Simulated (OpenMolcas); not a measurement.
# Bi³⁺: CASSCF and CASPT2 terms and fine-structure levels, part 2 of 3

Which level of Bi³⁺ lies lowest, and where do the others fall? The reference wave functions come first, then spin-orbit coupling, then second-order correlation under several settings.

OpenMolcas 26.06; ANO-R3, X2C, active space 2 electrons in 4 orbitals (6s 6p), orbitals: per spin and parity. Earlier steps stand in the parts before.

## Step 8: CASPT2: IPEA 0.25, imaginary shift 0.1 (closed shells correlated: 5d)

a.inp reads:

```
>>> COPY JOB001 $Project.JobIph
&CASPT2
Multistate=3 1 2 3
Frozen=15 19
IPEA=0.25
Imaginary=0.1
MaxIter=60
WThr=0.0 0.3 0.05
PrWF=0.5
NoMix
>>> COPY JOB002 $Project.JobIph
&CASPT2
Multistate=7 1 2 3 4 5 6 7
Frozen=15 19
IPEA=0.25
Imaginary=0.1
MaxIter=60
WThr=0.0 0.3 0.05
PrWF=0.5
NoMix
>>> COPY JOB003 $Project.JobIph
&CASPT2
Multistate=3 1 2 3
Frozen=15 19
IPEA=0.25
Imaginary=0.1
MaxIter=60
WThr=0.0 0.3 0.05
PrWF=0.5
NoMix
>>> COPY JOB004 $Project.JobIph
&CASPT2
Multistate=3 1 2 3
Frozen=15 19
IPEA=0.25
Imaginary=0.1
MaxIter=60
WThr=0.0 0.3 0.05
PrWF=0.5
NoMix
```

The log of the run:

```text
Orbital specifications:
      -----------------------

      Symmetry species                           1   2
                                                ag  au
      Frozen orbitals                           15  19
      Inactive orbitals                          5   0
      Active orbitals                            1   3
      Secondary orbitals                        36  34
      Deleted orbitals                           0   0
      Number of basis functions                 57  56
Type of calculation                        MS-CASPT2
      Fock operator                              state-specific
      IPEA shift                                 0.25
      Real shift                                 0.00
      Imaginary shift                            0.10
      The input orbitals will be transformed to quasi-canonical
Reference energy:      -21526.9163276639
      E2 (Non-variational):      -0.4200252563
      Shift correction:          -0.0001619917
      E2 (Variational):          -0.4201872479
      Total energy:          -21527.3365149118
      Residual norm:              0.0000001867
      Reference weight:           0.93382
      Contributions to the CASPT2 correlation energy
      Active & Virtual Only:         -0.0037647632
      One Inactive Excited:          -0.0917910419
      Two Inactive Excited:          -0.3244694511
Reference energy:      -21526.9163276639
      E2 (Non-variational):      -0.4200252563
      Shift correction:          -0.0001619917
      E2 (Variational):          -0.4201872479
      Total energy:          -21527.3365149118
      Residual norm:              0.0000001867
      Reference weight:           0.93382
      Contributions to the CASPT2 correlation energy
      Active & Virtual Only:         -0.0037647632
      One Inactive Excited:          -0.0917910419
      Two Inactive Excited:          -0.3244694511
::    CASPT2 Root  1     Total energy: -21527.33651491
::    CASPT2 Root  2     Total energy: -21527.33651491
::    CASPT2 Root  3     Total energy: -21527.33651491
::    MS-CASPT2 Root  1     Total energy: -21527.33651491
::    MS-CASPT2 Root  2     Total energy: -21527.33651491
::    MS-CASPT2 Root  3     Total energy: -21527.33651491
Orbital specifications:
      -----------------------

      Symmetry species                           1   2
                                                ag  au
      Frozen orbitals                           15  19
      Inactive orbitals                          5   0
      Active orbitals                            1   3
      Secondary orbitals                        36  34
      Deleted orbitals                           0   0
      Number of basis functions                 57  56
Type of calculation                        MS-CASPT2
      Fock operator                              state-specific
      IPEA shift                                 0.25
      Real shift                                 0.00
      Imaginary shift                            0.10
      The input orbitals will be transformed to quasi-canonical
Reference energy:      -21527.7755070794
      E2 (Non-variational):      -0.4459387475
      Shift correction:          -0.0001434762
      E2 (Variational):          -0.4460822237
      Total energy:          -21528.2215893032
      Residual norm:              0.0000002514
      Reference weight:           0.93294
      Contributions to the CASPT2 correlation energy
      Active & Virtual Only:         -0.0063939344
      One Inactive Excited:          -0.1158018038
      Two Inactive Excited:          -0.3237430094
Reference energy:      -21526.8686214317
      E2 (Non-variational):      -0.4532489618
      Shift correction:          -0.0017407242
      E2 (Variational):          -0.4549896860
      Total energy:          -21527.3236111177
      Residual norm:              0.0000001710
      Reference weight:           0.88145
      Contributions to the CASPT2 correlation energy
      Active & Virtual Only:         -0.0365580259
      One Inactive Excited:          -0.0922401742
      Two Inactive Excited:          -0.3244507616
::    CASPT2 Root  1     Total energy: -21528.22158930
::    CASPT2 Root  2     Total energy: -21527.32361112
::    CASPT2 Root  3     Total energy: -21527.32369390
::    CASPT2 Root  4     Total energy: -21527.32367513
::    CASPT2 Root  5     Total energy: -21527.32360783
::    CASPT2 Root  6     Total energy: -21527.32362489
::    CASPT2 Root  7     Total energy: -21527.23954002
::    MS-CASPT2 Root  1     Total energy: -21528.22458823
::    MS-CASPT2 Root  2     Total energy: -21527.32371822
::    MS-CASPT2 Root  3     Total energy: -21527.32369169
::    MS-CASPT2 Root  4     Total energy: -21527.32364092
::    MS-CASPT2 Root  5     Total energy: -21527.32360315
::    MS-CASPT2 Root  6     Total energy: -21527.32359973
::    MS-CASPT2 Root  7     Total energy: -21527.23650025
Orbital specifications:
      -----------------------

      Symmetry species                           1   2
                                                ag  au
      Frozen orbitals                           15  19
      Inactive orbitals                          5   0
      Active orbitals                            1   3
      Secondary orbitals                        36  34
      Deleted orbitals                           0   0
      Number of basis functions                 57  56
Type of calculation                        MS-CASPT2
      Fock operator                              state-specific
      IPEA shift                                 0.25
      Real shift                                 0.00
      Imaginary shift                            0.10
      The input orbitals will be transformed to quasi-canonical
Reference energy:      -21527.4068571943
      E2 (Non-variational):      -0.4143934771
      Shift correction:          -0.0001372366
      E2 (Variational):          -0.4145307137
      Total energy:          -21527.8213879081
      Residual norm:              0.0000001569
      Reference weight:           0.93838
      Contributions to the CASPT2 correlation energy
      Active & Virtual Only:         -0.0036584434
      One Inactive Excited:          -0.0869435741
      Two Inactive Excited:          -0.3237914596
Reference energy:      -21527.4068571943
      E2 (Non-variational):      -0.4143934771
      Shift correction:          -0.0001372366
      E2 (Variational):          -0.4145307137
      Total energy:          -21527.8213879081
      Residual norm:              0.0000001569
      Reference weight:           0.93838
      Contributions to the CASPT2 correlation energy
      Active & Virtual Only:         -0.0036584434
      One Inactive Excited:          -0.0869435741
      Two Inactive Excited:          -0.3237914596
::    CASPT2 Root  1     Total energy: -21527.82138791
::    CASPT2 Root  2     Total energy: -21527.82138791
::    CASPT2 Root  3     Total energy: -21527.82138791
::    MS-CASPT2 Root  1     Total energy: -21527.82138791
::    MS-CASPT2 Root  2     Total energy: -21527.82138791
::    MS-CASPT2 Root  3     Total energy: -21527.82138791
Orbital specifications:
      -----------------------

      Symmetry species                           1   2
                                                ag  au
      Frozen orbitals                           15  19
      Inactive orbitals                          5   0
      Active orbitals                            1   3
      Secondary orbitals                        36  34
      Deleted orbitals                           0   0
      Number of basis functions                 57  56
Type of calculation                        MS-CASPT2
      Fock operator                              state-specific
      IPEA shift                                 0.25
      Real shift                                 0.00
      Imaginary shift                            0.10
      The input orbitals will be transformed to quasi-canonical
Reference energy:      -21527.2475306682
      E2 (Non-variational):      -0.4735992477
      Shift correction:          -0.0002699291
      E2 (Variational):          -0.4738691767
      Total energy:          -21527.7213998449
      Residual norm:              0.0000007371
      Reference weight:           0.91651
      Contributions to the CASPT2 correlation energy
      Active & Virtual Only:         -0.0213982511
      One Inactive Excited:          -0.1283762460
      Two Inactive Excited:          -0.3238247506
Reference energy:      -21527.2475306682
      E2 (Non-variational):      -0.4735992477
      Shift correction:          -0.0002699291
      E2 (Variational):          -0.4738691767
      Total energy:          -21527.7213998449
      Residual norm:              0.0000007371
      Reference weight:           0.91651
      Contributions to the CASPT2 correlation energy
      Active & Virtual Only:         -0.0213982511
      One Inactive Excited:          -0.1283762460
      Two Inactive Excited:          -0.3238247506
::    CASPT2 Root  1     Total energy: -21527.72139984
::    CASPT2 Root  2     Total energy: -21527.72139984
::    CASPT2 Root  3     Total energy: -21527.72139984
::    MS-CASPT2 Root  1     Total energy: -21527.72139984
::    MS-CASPT2 Root  2     Total energy: -21527.72139984
::    MS-CASPT2 Root  3     Total energy: -21527.72139984
```

This run: 7.6 s of run time, 1 thread, shared host.

SS-CASPT2: lowest energy less the reference's lowest, -0.4461 hartree; reference weights 0.881 to 0.938. These are the single-state energies of the run (the lines without MS-).

Fine-structure levels, from the RASSI matrix with the averaged CASPT2 term energies on its diagonal:

```tsv
Configuration	Term	J	E (eV)	g	Leading %
6s2	1S	0	0.0000		100
6s 6p	3P*	0	9.147		100
6s 6p	3P*	1	9.707	1.464	93
6s 6p	3P*	2	11.769	1.501	100
6s 6p	1P*	1	13.931	1.037	93
6p2	3P	0	21.403		84
6p2	3P	1	23.257	1.501	100
6p2	1D	2	23.475	1.200	60
6p2	3P	2	25.887	1.301	60
6p2	1S	0	27.755		84
```

(Part 2 of 3 ends here.)

Timing: 3 timed runs behind this took 7.6 to 26 s of wall time each, on one thread (processor not recorded). Launch command: `OMP_NUM_THREADS=1 MOLCAS_MEM=1689 MOLCAS_PROJECT=a pymolcas a.inp > a.log`.
